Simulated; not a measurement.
Runs of the program on SbPb. Symmetry: Cmmm, No. 65, orthorhombic system. The conventional cell has a = 4.152 Å, b = 5.361 Å, c = 5.453 Å, α = 90.00°, β = 90.00°, γ = 90.00°. Pb (site symmetry mmm) has 4 Pb at 3.39 Å and 8 Sb at 3.43 to 3.82 Å as nearest neighbours. Around Sb (site symmetry mmm) lie 4 Sb at 3.39 Å and 8 Pb at 3.43 to 3.82 Å. The cell comes from a database or a generator and needn't be the stable form of this composition.

```csv
screening (1/Å),gap on the mesh (eV),pressure (GPa)
0.2,none,-3.1
0.4,none,(b)
0.6,none,-2.1
0.3,none,-2.8
0.15,none,(a)
0.1,none,-3.4
```

Alike in all rows: task single point; level HSE06 form with a typed share of exact exchange; potentials or basis built-in PAW; no spin polarisation; cell as given; k mesh 4 × 4 × 3; cutoff (eV) 420; smearing fermi-dirac 0.05 eV; the mesh is coarse, so values aren't converged.

**Question.** Estimate the missing entries.

**Answer.** (a) -3.2; (b) -2.6.

Caveats: all runs use coarse meshes; the PAW data sets come from PBE, with cores solved anew for the run's functional, which leaves a small shift of forces and pressure; the thresholds are loose for stress.

A k mesh can miss the band edges, and the runs leave out spin-orbit coupling on Pb, Sb.

A gap of «none» marks a metal or a gap under the smearing width.

Timing: 6 timed runs behind this (inputs of 2 atoms) took 9.1 to 9.4 s of wall time each (median 9.3 s), on 2 threads of Intel Xeon 6975P-C (Granite Rapids). Launch command: `dft run input.yaml --threads 2 --pin off --max-ram 5632MiB --backend cpu --events-out ev --progress --plain --runs-dir out`. The hosts were shared with other jobs. The program was a development build.
